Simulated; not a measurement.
# Dy3Be2Se: one candidate of a structure search, part 2 of 2

The task: take a trial cell of Dy3Be2Se to zero force and stress.

DFT PBE, scalar-relativistic, plane waves, PAW; 4f electrons in the core of a trivalent norm-conserving potential. The steps go on from the part before.

## Step 4: Full relaxation

The end of the coarse run is made exact in the group found at a tolerance of 0.06 Å and reduced to its primitive cell.

input.yaml reads:

```yaml
crystal:
  lattice:
    - [6.6614947991, 0.0, 0.0]
    - [-3.3307473995, 5.7690237232, 0.0]
    - [0.0, 0.0, 3.9373605951]
  atoms:
    - { symbol: Dy, position: [0.5, 0.0, 0.5] }
    - { symbol: Dy, position: [0.0, 0.5, 0.5] }
    - { symbol: Dy, position: [0.5, 0.5, 0.5] }
    - { symbol: Be, position: [0.3333333333, 0.6666666667, 0.0] }
    - { symbol: Be, position: [0.6666666667, 0.3333333333, 0.0] }
    - { symbol: Se, position: [0.0, 0.0, 0.0] }
basis:
  ecutwfc: 630
kpoints:
  mp_grid: { grid: [6, 6, 10] }
hamiltonian:
  xc: pbe
  pseudopotentials:
    kind: paw
    paw: { Dy: "pseudopotentials/pbe/nc/lanthanide_3plus/Dy.nc.paw" }
scf:
  occupations: { method: gaussian, width: 0.1 }
output:
  forces: true
  stress: true
  eigenvalues: true
  write_density: true
  write_potential: true
  elf: true
  volumetric_format: npy
relax:
  adjacent_minimum: "off"
  f_tol: 0.01
  max_steps: 80
  cell: { stress_tol: 0.05 }
```

On the command line:

```console
dft run input.yaml --threads 1 --pin off --max-ram 2560MiB --backend cpu --events-out ev --progress --plain --runs-dir out
```

Standard output, cut to the lines that bear on the results:

```text
Warning: RAYON_NUM_THREADS=1 ignored (pool sized by the plan → 1); use --threads N
Dy: read from a norm-conserving record beside PAW files; such a site has no one-centre terms, and under a hybrid no exact exchange with its core (scaled_semilocal), whatever hamiltonian.pseudopotentials.frozen_core_exchange says
[...]
Pseudopotentials: kind: paw
Pseudopotential: Dy, nc, valence charge 11, recommended cutoff 625.861884 eV (normal), <dir>
Pseudopotential: Be, paw, valence charge 2, recommended cutoff 420 eV (normal), Be.paw
Pseudopotential: Se, paw, valence charge 16, recommended cutoff 420 eV (normal), Se.paw
Functional definition: PBE
[...]
Crystal: 6 atoms, lattice volume = 151.314 Å³
Basis set: ecut = 630 eV, 5411 PW (Γ), exchange–correlation on 120×120×72 points (8 copies of the dense FFT grid, shifted against one another)
[...]
  atom   6  Se     0.00000000     0.00000000     0.00000000
[...]
--- Stress (GPa, compression-positive) ---
        0.015811      -0.000000       0.000000
       -0.000000       0.015811       0.000000
        0.000000       0.000000      -0.043819
  P = ⅓ Tr σ = -0.0041 GPa (-0.041 kbar)
--- Band table (eV; the first three rows and the last of 42) ---
[...]
--- Relaxed structure (1 steps of the walk, 1 accepted, 1 SCFs on fresh bases) ---
  F+E_penalty+E_count = -9195.82070169 eV   max|allowed force component| = 4.626e-17 eV/Å   (the final SCF, on the basis selected at the relaxed cell)
  cell:  # Å, volume = 151.3140 Å³
    - [6.661494799100858, -2.8867450438411322e-11, 0.0]
    - [-3.3307473995254284, 5.769023723213691, 0.0]
    - [0.0, 0.0, 3.9373605951]
  atoms:
    - { symbol: Dy, position: [0.5, 0.0, 0.5] }
    - { symbol: Dy, position: [0.0, 0.5, 0.5] }
    - { symbol: Dy, position: [0.5, 0.5, 0.5] }
    - { symbol: Be, position: [0.33333333333333337, 0.6666666666666667, 0.0] }
    - { symbol: Be, position: [0.6666666666666667, 0.3333333333333333, 0.0] }
    - { symbol: Se, position: [0.0, 0.0, 0.0] }
```

It took 3.6 min on 1 thread of Intel Xeon at 2.50GHz (Skylake/Cascade Lake), shared host; peak memory 0.67 GiB.

Relaxation path:

```csv
step,E - E(step 1) (eV/cell),largest force component (eV/Å),pressure (GPa),volume (Å³)
1,0.0000,0.0000,0.00,151.31
2,0.0000,0.0000,0.00,151.31
```

Step 1 is the start. Step 2 repeats the geometry before it on a plane-wave basis chosen anew for that cell, so its energy need not be comparable with the rows above.

|  | before | after | change |
| --- | --- | --- | --- |
| a (Å) | 6.661 | 6.661 | 0.0 % |
| b (Å) | 6.661 | 6.661 | 0.0 % |
| c (Å) | 3.937 | 3.937 | 0.0 % |
| volume (Å³/atom) | 25.22 | 25.22 | 0.0 % |
| shortest distance (Å) | 2.752 | 2.752 | 0.0 % |
| space group (0.01 Å) | P6/mmm | P6/mmm | same |

Forces and stress were held to the start's 24 operations: a distortion of lower symmetry was not tested.

Density in a lattice plane of the grid's cell (edges 6.66 and 6.66 Å, at 0.000 of the third edge), which holds Be and Se.

Ten even steps from '0' (0.06 e/Å³) to '9' (45.34 e/Å³):
```
310000000000000000000013
000000000000000000000000
000000000000000000000000
000000000000000000000000
000000000000000000000000
000000000000000000000000
000000000000000000000000
000000000000000000000000
000000000000000000000000
000000000000000000000000
000000000000000000000000
000000000000000000000000
000000000000000000000000
000000000000000000000000
000000000000000000000000
000000000000000000000000
000000000000000000000000
000000000000000000000000
331000000000000000000001
951000000000000000000015
```
Columns run along the first of these edges and rows up along the second, over one cell in 24 and 20 even steps from the bottom left corner. Atoms in the plane (fractional): Be at (0.33, 0.67), Be at (0.67, 0.33), Se at (0.00, 0.00).

ELF in the same plane.

Ten even steps from ' ' (0.00) to '@' (0.77):
```
==##@@@@##==::::--==++++++++==--::::++%%@@@@##==
@@@@@@##==::::==++**######**++--::--++%%@@@@@@%%
@@%%##==::--++**##%%%%%%%%##++--::--++%%@@@@@@@@
##++--::--++##%%##****##%%##**--::--++##%%%%%%%%
--::::--**####++::..::++%%##**--::::--==++**++==
::::--++####==      ..++%%##++--::::::::----::::
::--++##%%**..      --##%%**==--::::::::::::::::
--==**##%%++..  ..--##%%##++==--====++++++====--
==++**%%%%**====**##%%##++====++**########**++==
==++**##%%%%%%%%%%##**++==++**##%%%%%%%%%%##**++
====++**########**++====++##%%##**====**%%%%**++
----====++++++====--==++##%%##--..  ..++%%##**==
::::::::::::::::::--==**%%##--      ..**%%##++--
::::::----::::::::--++##%%++..      ==####++--::
--==++**++==--::::--**##%%++::..::++####**--::::
##%%%%%%%%##++--::--**##%%##****##%%##++--::--++
@@@@@@@@@@%%++--::--++##%%%%%%%%##**++--::==##%%
@@%%@@@@@@%%++--::--++**######**++==::::==##@@@@
====##@@@@%%++::::--==++++++++==--::::==##@@@@##
..--%%@@@@**--::::--==========--::::--**@@@@%%--
```
Columns run along the first of these edges and rows up along the second, over one cell in 24 and 20 even steps from the bottom left corner. Atoms in the plane (fractional): Be at (0.33, 0.67), Be at (0.67, 0.33), Se at (0.00, 0.00).

Both are smooth fields of the valence electrons: close to the nuclei they are not physical.

The highest ELF values outside the cores: 0.84 beside Be, off the lines to its neighbours, 1.0 Å from Be; 0.82 in the shell around Se, 0.8 Å from Se; 0.65 in the shell around Be, 1.1 Å from Be.

## Step 5: Variant: mp_grid.grid [3, 3, 5], ecutwfc left out

Changes to input.yaml since step 4:

```diff
@@ -12,6 +12,4 @@
     - { symbol: Se, position: [0.0, 0.0, 0.0] }
-basis:
-  ecutwfc: 630
 kpoints:
-  mp_grid: { grid: [6, 6, 10] }
+  mp_grid: { grid: [3, 3, 5] }
 hamiltonian:
@@ -25,12 +23,3 @@
   forces: true
+  eigenvalues: true
   stress: true
-  eigenvalues: true
-  write_density: true
-  write_potential: true
-  elf: true
-  volumetric_format: npy
-relax:
-  adjacent_minimum: "off"
-  f_tol: 0.01
-  max_steps: 80
-  cell: { stress_tol: 0.05 }
```

On the command line:

```console
dft run input.yaml --threads 1 --pin off --max-ram 2560MiB --backend cpu --events-out ev --progress --plain --runs-dir out
```

Standard output, cut to the lines that bear on the results:

```text
Warning: RAYON_NUM_THREADS=1 ignored (pool sized by the plan → 1); use --threads N
Dy: read from a norm-conserving record beside PAW files; such a site has no one-centre terms, and under a hybrid no exact exchange with its core (scaled_semilocal), whatever hamiltonian.pseudopotentials.frozen_core_exchange says
[...]
[... 5 set-up lines as earlier in the session ...]
[...]
Crystal: 6 atoms, lattice volume = 151.314 Å³
Basis set: ecut = 625.861884 eV, 5399 PW (Γ), exchange–correlation on 120×120×72 points (8 copies of the dense FFT grid, shifted against one another)
[...]
SCF iter  11: F=-9195.839661 eV  HF=-9195.839661 eV  |F-HF|=2.61e-8  |Δ(HF+E_count)|=   1.09e-8  Δρ=2.72e-6  dr2=9.07e-9  ethr=1.89e-10  ⟨swp⟩=17.4  Hψ=2204  notcnv=0
[...]
SCF converged after 11 iterations
Free energy (F): -9195.839661 eV
[...]
E sigma→0 (E₀):  -9195.827411 eV
Entropy (-TS):   -0.024501 eV (-4.084 meV/atom)
Fermi energy:    8.143113 eV
[...]
--- Forces (eV/Å), atoms counted from 1 ---
  atom   1  Dy    -0.00000000     0.00000000     0.00000000
  atom   2  Dy     0.00000000     0.00000000     0.00000000
  atom   3  Dy     0.00000000    -0.00000000     0.00000000
  atom   4  Be    -0.00000000     0.00000000     0.00000000
  atom   5  Be     0.00000000     0.00000000     0.00000000
  atom   6  Se    -0.00000000     0.00000000     0.00000000
[...]
--- Stress (GPa, compression-positive) ---
        0.372609      -0.000000       0.000000
       -0.000000       0.372609       0.000000
        0.000000       0.000000      -1.125855
  P = ⅓ Tr σ = -0.1269 GPa (-1.269 kbar)
--- Band table (eV; the first three rows and the last of 9) ---
[...]
```

It took 24 s on 1 thread of Intel Xeon at 2.50GHz (Skylake/Cascade Lake), shared host; peak memory 0.47 GiB.

```tsv
run	ending	energy change	pressure (GPa)	gap (eV)	force (eV/Å)	cycles	time
step 4	converged	0	0.0	0.00	0.00	-	3.6 min
variant	converged	-3.2 meV/atom	-0.1	0.00	0.00	11	24 s
```

Changing the k-point mesh and cutoff moves the energy by -3.2 meV/atom. More than one kind of setting changed, and this run alone doesn't tell their shares apart. These settings are too coarse to quote as the system's properties.

## Step 6: What came out

What follows sums up all 2 parts. Changes of volume or cell count from the first structure of part 1.

```
                              quantity                                                                       value
symmetry at the end (tolerance 0.05 Å)                                                space group P6/mmm (No. 191)
                     conventional cell  a = 6.661 Å, b = 6.661 Å, c = 3.937 Å, α = 90.00°, β = 90.00°, γ = 120.00°
                                volume                                                               25.22 Å³/atom
              energy over the elements                                                               +0.37 eV/atom
                       gap on the mesh                                                                none (metal)
```

In words: The space group P6/mmm (No. 191) is kept, and the volume per atom grows by 26.6 % from the first guess. With a positive formation energy it can't be a ground state. No finished test with a distortion of lower symmetry is shown, so the end may be a saddle point. The runs treat Dy without spin-orbit coupling. The final runs have no spin polarisation, so a magnetic state may lie lower. The lanthanide's 4f electrons sit in the core of its potential, so it is trivalent by construction and shows no f bands or moments.

